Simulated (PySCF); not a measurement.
# Pa⁷⁹⁺, Pa⁸⁰⁺: ionisation energies in even-tempered 16s12p4d4f

Each state of protactinium is computed at each level; their differences give the ionisation energy. How far do the methods differ?

Program: PySCF 2.14.0. Level of theory: unrestricted determinants in a Gaussian basis, no spin-orbit coupling in the energies. These are calculated values, not measurements, unless marked.

### Step 1. The system

| Property | Result |
| --- | --- |
| Element | protactinium (Z = 91) |
| Basis | an uncontracted even-tempered set (16 s from 29 bohr⁻², ratio 2.5; 12 p from 37 bohr⁻², ratio 2.5; 4 d from 130 bohr⁻², ratio 2.7; 4 f from 200 bohr⁻², ratio 2.7) |
| Hamiltonian | scalar relativity by spin-free X2C-1e |
| State 1 | Pa⁷⁹⁺: [Ne] 3s2, closed-shell 1S |
| State 2 | Pa⁸⁰⁺: [Ne] 3s1, 2S determinant |
| Needed too, but not shown | Pa⁸¹⁺ [Ne] (1S) |
| Methods | UHF, LDA, PBE, PBE0, r2SCAN, PBEsol, r2SCANh, MP2 |
| Core shells frozen in the correlated runs | outer shells: 1s2 (for Pa⁷⁹⁺) |

The outer shells:

Pa79+ [Ne] 3s2
```
[Ne] core
3s [↑↓]
```

Pa80+ [Ne] 3s1
```
[Ne] core
3s [↑ ]
```

One driver process ran all states and methods and kept the integrals in memory. Each run is shown as the PySCF script that is equivalent to it; the logs are those of the runs themselves. The driver starts from symmetry-adapted Hartree-Fock orbitals, holds the occupation by maximum overlap and uses a logarithmic radial grid for functionals, so a plain start would take other cycles.

The integrals over 100 functions and the set-up took 0.2 s of CPU time.

### Step 2. Pa⁷⁹⁺: the ladder of methods

Level: UHF.

The input, input.py:

```python
from pyscf import gto, scf, dft, mp, cc
mol = gto.M(atom="Pa 0 0 0", charge=79, spin=0, symmetry="D2h",
            basis=gto.etbs([(0, 16, 29, 2.5), (1, 12, 37, 2.5), (2, 4, 130, 2.7), (3, 4, 200, 2.7)]),
            nucmod="G")
mf = scf.UHF(mol).sfx2c1e()
mf.irrep_nelec = {'Ag': (3, 3), 'B1u': (1, 1), 'B2u': (1, 1), 'B3u': (1, 1)}
mf.kernel()
```

Level: LDA.

Changes to input.py:

```diff
@@ -4,3 +4,3 @@
             nucmod="G")
-mf = scf.UHF(mol).sfx2c1e()
+mf = dft.UKS(mol, xc="LDA,VWN").sfx2c1e()
 mf.irrep_nelec = {'Ag': (3, 3), 'B1u': (1, 1), 'B2u': (1, 1), 'B3u': (1, 1)}
```

Level: PBE.

Changes to input.py:

```diff
@@ -4,3 +4,3 @@
             nucmod="G")
-mf = dft.UKS(mol, xc="LDA,VWN").sfx2c1e()
+mf = dft.UKS(mol, xc="PBE").sfx2c1e()
 mf.irrep_nelec = {'Ag': (3, 3), 'B1u': (1, 1), 'B2u': (1, 1), 'B3u': (1, 1)}
```

Level: PBE0.

Changes to input.py:

```diff
@@ -4,3 +4,3 @@
             nucmod="G")
-mf = dft.UKS(mol, xc="PBE").sfx2c1e()
+mf = dft.UKS(mol, xc="PBE0").sfx2c1e()
 mf.irrep_nelec = {'Ag': (3, 3), 'B1u': (1, 1), 'B2u': (1, 1), 'B3u': (1, 1)}
```

Level: r2SCAN.

Changes to input.py:

```diff
@@ -4,3 +4,3 @@
             nucmod="G")
-mf = dft.UKS(mol, xc="PBE0").sfx2c1e()
+mf = dft.UKS(mol, xc="R2SCAN").sfx2c1e()
 mf.irrep_nelec = {'Ag': (3, 3), 'B1u': (1, 1), 'B2u': (1, 1), 'B3u': (1, 1)}
```

Level: PBEsol.

Changes to input.py:

```diff
@@ -4,3 +4,3 @@
             nucmod="G")
-mf = dft.UKS(mol, xc="R2SCAN").sfx2c1e()
+mf = dft.UKS(mol, xc="PBEsol").sfx2c1e()
 mf.irrep_nelec = {'Ag': (3, 3), 'B1u': (1, 1), 'B2u': (1, 1), 'B3u': (1, 1)}
```

Level: r2SCANh.

Changes to input.py:

```diff
@@ -4,3 +4,3 @@
             nucmod="G")
-mf = dft.UKS(mol, xc="PBEsol").sfx2c1e()
+mf = dft.UKS(mol, xc="HYB_MGGA_XC_R2SCANH").sfx2c1e()
 mf.irrep_nelec = {'Ag': (3, 3), 'B1u': (1, 1), 'B2u': (1, 1), 'B3u': (1, 1)}
```

Level: MP2 (outer shells).

Changes to input.py:

```diff
@@ -4,4 +4,5 @@
             nucmod="G")
-mf = dft.UKS(mol, xc="HYB_MGGA_XC_R2SCANH").sfx2c1e()
+mf = scf.UHF(mol).sfx2c1e()
 mf.irrep_nelec = {'Ag': (3, 3), 'B1u': (1, 1), 'B2u': (1, 1), 'B3u': (1, 1)}
 mf.kernel()
+mp.UMP2(mf, frozen=1).kernel()
```

### Step 3. Pa⁸⁰⁺

Level: UHF.

The input, input.py:

```python
from pyscf import gto, scf, dft, mp, cc
mol = gto.M(atom="Pa 0 0 0", charge=80, spin=1, symmetry="D2h",
            basis=gto.etbs([(0, 16, 29, 2.5), (1, 12, 37, 2.5), (2, 4, 130, 2.7), (3, 4, 200, 2.7)]),
            nucmod="G")
mf = scf.UHF(mol).sfx2c1e()
mf.irrep_nelec = {'Ag': (3, 2), 'B1u': (1, 1), 'B2u': (1, 1), 'B3u': (1, 1)}
mf.kernel()
```

Level: LDA.

Changes to input.py:

```diff
@@ -4,3 +4,3 @@
             nucmod="G")
-mf = scf.UHF(mol).sfx2c1e()
+mf = dft.UKS(mol, xc="LDA,VWN").sfx2c1e()
 mf.irrep_nelec = {'Ag': (3, 2), 'B1u': (1, 1), 'B2u': (1, 1), 'B3u': (1, 1)}
```

Level: PBE.

Changes to input.py:

```diff
@@ -4,3 +4,3 @@
             nucmod="G")
-mf = dft.UKS(mol, xc="LDA,VWN").sfx2c1e()
+mf = dft.UKS(mol, xc="PBE").sfx2c1e()
 mf.irrep_nelec = {'Ag': (3, 2), 'B1u': (1, 1), 'B2u': (1, 1), 'B3u': (1, 1)}
```

Level: PBE0.

Changes to input.py:

```diff
@@ -4,3 +4,3 @@
             nucmod="G")
-mf = dft.UKS(mol, xc="PBE").sfx2c1e()
+mf = dft.UKS(mol, xc="PBE0").sfx2c1e()
 mf.irrep_nelec = {'Ag': (3, 2), 'B1u': (1, 1), 'B2u': (1, 1), 'B3u': (1, 1)}
```

Level: r2SCAN.

Changes to input.py:

```diff
@@ -4,3 +4,3 @@
             nucmod="G")
-mf = dft.UKS(mol, xc="PBE0").sfx2c1e()
+mf = dft.UKS(mol, xc="R2SCAN").sfx2c1e()
 mf.irrep_nelec = {'Ag': (3, 2), 'B1u': (1, 1), 'B2u': (1, 1), 'B3u': (1, 1)}
```

Level: PBEsol.

Changes to input.py:

```diff
@@ -4,3 +4,3 @@
             nucmod="G")
-mf = dft.UKS(mol, xc="R2SCAN").sfx2c1e()
+mf = dft.UKS(mol, xc="PBEsol").sfx2c1e()
 mf.irrep_nelec = {'Ag': (3, 2), 'B1u': (1, 1), 'B2u': (1, 1), 'B3u': (1, 1)}
```

Level: r2SCANh.

Changes to input.py:

```diff
@@ -4,3 +4,3 @@
             nucmod="G")
-mf = dft.UKS(mol, xc="PBEsol").sfx2c1e()
+mf = dft.UKS(mol, xc="HYB_MGGA_XC_R2SCANH").sfx2c1e()
 mf.irrep_nelec = {'Ag': (3, 2), 'B1u': (1, 1), 'B2u': (1, 1), 'B3u': (1, 1)}
```

Level: MP2 (outer shells).

Changes to input.py:

```diff
@@ -4,4 +4,5 @@
             nucmod="G")
-mf = dft.UKS(mol, xc="HYB_MGGA_XC_R2SCANH").sfx2c1e()
+mf = scf.UHF(mol).sfx2c1e()
 mf.irrep_nelec = {'Ag': (3, 2), 'B1u': (1, 1), 'B2u': (1, 1), 'B3u': (1, 1)}
 mf.kernel()
+mp.UMP2(mf, frozen=1).kernel()
```

**Question.** What will these runs give?

**Answer**, as computed:

| quantity | value |
| --- | --- |
| ionisation energy, Pa⁷⁹⁺ | UHF 11673.4, MP2 (outer shells) 11676.5 eV; reference 11660 ± 140 |
| ionisation energy, Pa⁸⁰⁺ | UHF 11849.9, MP2 (outer shells) 11850.8 eV; reference 11840 ± 150 |

In words: For the first difference the methods span 13.604 eV, from r2SCAN (11672.9) to PBE (11686.5). The reference is uncertain or not like for like (spin-orbit coupling or other relativistic terms), so no ranking of close methods is drawn. The basis is finite, and no extrapolation was made.
